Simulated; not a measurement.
**TiWC2: convergence with scf exx energy threshold**

Crystal: TiWC2.

```
W Ti C
1.0
     1.53442    0.88590    5.05550
    -1.53442    0.88590    5.05550
     0.00000   -1.77180    5.05550
W Ti C
1 1 2
Direct
  0.00000 0.00000 0.00000
  0.50000 0.50000 0.50000
  0.75063 0.75063 0.75063
  0.24937 0.24937 0.24937
```

The cell comes from a database or a generator and needn't be the stable form of this composition.

| Property | Result |
| --- | --- |
| Program | unnamed code |
| Task | convergence study |
| Functional | PBE0 |
| Potentials or basis | built-in PAW |
| Cutoff | 420 eV (not typed: the program's choice for these potentials) |
| k mesh | 5 × 5 × 5 |
| Occupations | methfessel-paxton, width 0.05 eV |
| Spin | no spin polarisation |

These are the settings of the first run; the series varies scf exx energy threshold, with any setting tied to it.

Hardware: 2 threads of Arm Neoverse V2 (shared host).

| scf exx energy threshold | energy less the tightest run, at zero smearing (meV/atom) | SCF cycles | CPU time (s) | peak memory (GiB) |
| --- | --- | --- | --- | --- |
| 0.01 | 0.00 | 42 | 65 | 1.4 |
| 0.001 | 0.00 | 42 | 64 | 1.4 |
| 0.0001 | 0.00 | 42 | 65 | 1.4 |
| 1e-05 | 0.00 | 42 | 63 | 1.4 |
| 1e-06 | 0.00 | 43 | 60 | 1.4 |
| 1e-07 | 0.00 | 43 | 63 | 1.4 |

Against the tightest run, the energy stays within 1 meV/atom from 0.01 on. The tightest run that finished is the yardstick and may itself not be fully converged.

Caveat, for the tightest run too: the k mesh is coarse (spacing up to 0.48 Å⁻¹), so the values aren't converged, least of all with exact exchange. Spin-orbit coupling is left out, which matters for the levels of W.
